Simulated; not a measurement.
**Cu3Te: candidate structures**

Which of 2 starting structures gives the lowest energy for Cu3Te? Each is relaxed alike.

Program: an electronic-structure code. Level of theory: DFT PBE, scalar-relativistic, plane waves, PAW. These are calculated values, not measurements.

## 1. The starting structure

Symmetry: Pm-3m, No. 221, cubic system. Conventional cell: a = 3.947 Å, b = 3.947 Å, c = 3.947 Å, α = 90.00°, β = 90.00°, γ = 90.00°. Cu (site symmetry 4/mmm) has 8 Cu at 2.79 Å and 4 Te at 2.79 Å as nearest neighbours. Te (site symmetry m-3m) has 12 Cu at 2.79 Å as nearest neighbours.

Structure file:

```
CELL_PARAMETERS angstrom
3.94666 0.00000 0.00000
0.00000 3.94666 0.00000
0.00000 0.00000 3.94666
ATOMIC_POSITIONS crystal
Cu 0.00000 0.50000 0.50000
Cu 0.50000 0.00000 0.50000
Cu 0.50000 0.50000 0.00000
Te 0.00000 0.00000 0.00000
```

This is candidate A: structure listed in a database for this formula (Pm-3m, No. 221).

## 2. Probe: one point at the start (candidate A)

File input.yaml:

```yaml
crystal:
  lattice:
    - [3.946662, 0.0, 0.0]
    - [0.0, 3.946662, 0.0]
    - [0.0, 0.0, 3.946662]
  atoms:
    - { symbol: Cu, position: [0.0, 0.5, 0.5] }
    - { symbol: Cu, position: [0.5, 0.0, 0.5] }
    - { symbol: Cu, position: [0.5, 0.5, 0.0] }
    - { symbol: Te, position: [0.0, 0.0, 0.0] }
basis:
  ecutwfc: 420
kpoints:
  mp_grid: { grid: [4, 4, 4] }
hamiltonian:
  xc: pbe
scf:
  occupations: { method: gaussian, width: 0.1 }
  lower_state_search: "off"
output:
  forces: true
  stress: true
  eigenvalues: true
```

Launch:

```
$ dft run input.yaml --threads 1 --pin off --max-ram 2560MiB --backend cpu --events-out ev --progress --plain --runs-dir out
```

Log, shortened:

```text
Warning: RAYON_NUM_THREADS=1 ignored (pool sized by the plan → 1); use --threads N
[...]
Pseudopotentials: kind: paw
Pseudopotential: Cu, paw, valence charge 19, recommended cutoff 420 eV (normal), Cu.paw
Pseudopotential: Te, paw, valence charge 16, recommended cutoff 420 eV (normal), Te.paw
Functional definition: PBE
[...]
Crystal: 4 atoms, lattice volume = 61.474 Å³
Basis set: ecut = 420 eV, 1213 PW (Γ), exchange–correlation on 54×54×54 points (8 copies of the dense FFT grid, shifted against one another)
Bands: 44, of which v1, the nominal top of the filled ones, is band 37 counted from 1 (36 counted from 0)
Symmetry: 48 space group operations
Space group: Pm-3m (ITA 221), of the structure as read, at distance tolerance 3.9e-5 Å
[...]
SCF converged after 6 iterations
Free energy (F): -26854.735637 eV
[...]
E sigma→0 (E₀):  -26854.730864 eV
Entropy (-TS):   -0.009546 eV (-2.386 meV/atom)
Fermi energy:    15.713807 eV
[...]
--- Forces (eV/Å), atoms counted from 1 ---
  atom   1  Cu     0.00000000     0.00000000     0.00000000
  atom   2  Cu     0.00000000    -0.00000000     0.00000000
  atom   3  Cu     0.00000000    -0.00000000    -0.00000000
  atom   4  Te    -0.00000000    -0.00000000     0.00000000
[...]
--- Stress (GPa, compression-positive) ---
        1.487197       0.000000       0.000000
        0.000000       1.487197       0.000000
        0.000000       0.000000       1.487197
  P = ⅓ Tr σ = 1.4872 GPa (14.872 kbar)
--- Band table (eV; the first three rows and the last of 10) ---
[...]
```

Wall time 3.8 s (1 thread of an x86-64 CPU, shared host); peak memory 0.34 GiB.

The probe gives pressure 1.5 GPa, largest force 0.00 eV/Å, gap on this mesh none (metal). By this gap the next run takes a mesh of 12×12×12.

## 3. The relaxation (candidate A)

input.yaml: that of step 2 with these lines changed.

```diff
@@ -13,3 +13,3 @@
 kpoints:
-  mp_grid: { grid: [4, 4, 4] }
+  mp_grid: { grid: [12, 12, 12] }
 hamiltonian:
@@ -18,3 +18,2 @@
   occupations: { method: gaussian, width: 0.1 }
-  lower_state_search: "off"
 output:
@@ -23 +22,6 @@
   eigenvalues: true
+relax:
+  adjacent_minimum: "off"
+  f_tol: 0.01
+  max_steps: 80
+  cell: { stress_tol: 0.05 }
```

Launch:

```
$ dft run input.yaml --threads 1 --pin off --max-ram 2560MiB --backend cpu --events-out ev --progress --plain --runs-dir out
```

Log, shortened:

```text
Warning: RAYON_NUM_THREADS=1 ignored (pool sized by the plan → 1); use --threads N
[...]
[... 4 set-up lines as earlier in the session ...]
[...]
Crystal: 4 atoms, lattice volume = 61.474 Å³
[...]
  cell:  # Å, volume = 61.9877 Å³
    - [3.95762915245061, -3.209883240645393e-34, 2.407412430484045e-34]
    - [-2.5679065925163143e-34, 3.95762915245061, 3.209883240645393e-35]
    - [2.407412430484045e-34, 6.419766481290786e-35, 3.95762915245061]
  atoms:
    - { symbol: Cu, position: [-1.4639687495798983e-34, 0.5, 0.5] }
    - { symbol: Cu, position: [0.5, -5.083224824924983e-36, 0.5] }
    - { symbol: Cu, position: [0.5, 0.5, -3.049934894970242e-36] }
    - { symbol: Te, position: [2.5212795131639156e-34, -1.016644964962805e-36, 9.149804684888553e-36] }
```

Wall time 1.7 min (1 thread of an x86-64 CPU, shared host); peak memory 0.49 GiB.

Relaxation path:

| step | energy from step 1 (eV/cell) | largest force component (eV/Å) | pressure (GPa) | volume (Å³) |
| --- | --- | --- | --- | --- |
| 1 | 0.0000 | 0.0000 | 0.84 | 61.47 |
| 2 | -0.0010 | 0.0000 | -0.14 | 62.08 |
| 3 | -0.0010 | 0.0000 | 0.00 | 61.99 |
| 4 | -0.0013 | 0.0000 | -0.01 | 61.99 |

Step 1 is the start. Step 4 repeats the geometry before it on a plane-wave basis chosen anew for that cell, so its energy need not be comparable with the rows above.

|  | before | after | change |
| --- | --- | --- | --- |
| a (Å) | 3.947 | 3.958 | +0.3 % |
| b (Å) | 3.947 | 3.958 | +0.3 % |
| c (Å) | 3.947 | 3.958 | +0.3 % |
| volume (Å³/atom) | 15.37 | 15.50 | +0.8 % |
| shortest distance (Å) | 2.791 | 2.798 | +0.3 % |
| space group (0.01 Å) | Pm-3m | Pm-3m | same |

Forces and stress were held to the start's 48 operations: a distortion of lower symmetry was not tested.

## 4. Candidate B: A15 type (Pm-3n, No. 223)

It takes space group Pm-3n (No. 223, cubic). Conventional cell: a = 5.004 Å, b = 5.004 Å, c = 5.004 Å, α = 90.00°, β = 90.00°, γ = 90.00°. Around Cu (site symmetry -4m2) lie 2 Cu at 2.50 Å and 4 Te at 2.80 Å. Te (site symmetry m-3) is surrounded by 12 Cu at 2.80 Å.

```xyz
8
Lattice="5.0039 0.0000 0.0000 0.0000 5.0039 0.0000 0.0000 0.0000 5.0039" Properties=species:S:1:pos:R:3 pbc="T T T"
Cu    0.0000    2.5019    1.2510
Cu    0.0000    2.5019    3.7529
Cu    1.2510    0.0000    2.5019
Cu    3.7529    0.0000    2.5019
Cu    2.5019    3.7529    0.0000
Cu    2.5019    1.2510    0.0000
Te    0.0000    0.0000    0.0000
Te    2.5019    2.5019    2.5019
```

## 5. A first look at the start (candidate B)

File input.yaml:

```yaml
crystal:
  lattice:
    - [5.0038665146, 0.0, 0.0]
    - [0.0, 5.0038665146, 0.0]
    - [0.0, 0.0, 5.0038665146]
  atoms:
    - { symbol: Cu, position: [0.0, 0.5, 0.25] }
    - { symbol: Cu, position: [0.0, 0.5, 0.75] }
    - { symbol: Cu, position: [0.25, 0.0, 0.5] }
    - { symbol: Cu, position: [0.75, 0.0, 0.5] }
    - { symbol: Cu, position: [0.5, 0.75, 0.0] }
    - { symbol: Cu, position: [0.5, 0.25, 0.0] }
    - { symbol: Te, position: [0.0, 0.0, 0.0] }
    - { symbol: Te, position: [0.5, 0.5, 0.5] }
basis:
  ecutwfc: 420
kpoints:
  mp_grid: { grid: [4, 4, 4] }
hamiltonian:
  xc: pbe
scf:
  occupations: { method: gaussian, width: 0.1 }
  lower_state_search: "off"
output:
  forces: true
  stress: true
  eigenvalues: true
```

Launch:

```
$ dft run input.yaml --threads 1 --pin off --max-ram 2560MiB --backend cpu --events-out ev --progress --plain --runs-dir out
```

Log, shortened:

```text
Warning: RAYON_NUM_THREADS=1 ignored (pool sized by the plan → 1); use --threads N
[...]
[... 4 set-up lines as earlier in the session ...]
[...]
Crystal: 8 atoms, lattice volume = 125.290 Å³
[...]
  atom   5  Cu    -0.00000000     0.00000000     0.00000000
  atom   6  Cu     0.00000000    -0.00000000     0.00000000
  atom   7  Te     0.00000000    -0.00000000    -0.00000000
  atom   8  Te     0.00000000    -0.00000000     0.00000000
[...]
--- Stress (GPa, compression-positive) ---
        1.218464       0.000000       0.000000
        0.000000       1.218464       0.000000
        0.000000       0.000000       1.218464
  P = ⅓ Tr σ = 1.2185 GPa (12.185 kbar)
--- Band table (eV; the first three rows and the last of 10) ---
[...]
```

Wall time 13 s (1 thread of an x86-64 CPU, shared host); peak memory 0.46 GiB.

Read-out: pressure 1.2 GPa, largest force 0.00 eV/Å, gap on this mesh none (metal). The gap decides the next run's mesh: 8×8×8 points.

(Continued in part 2 of 2.)
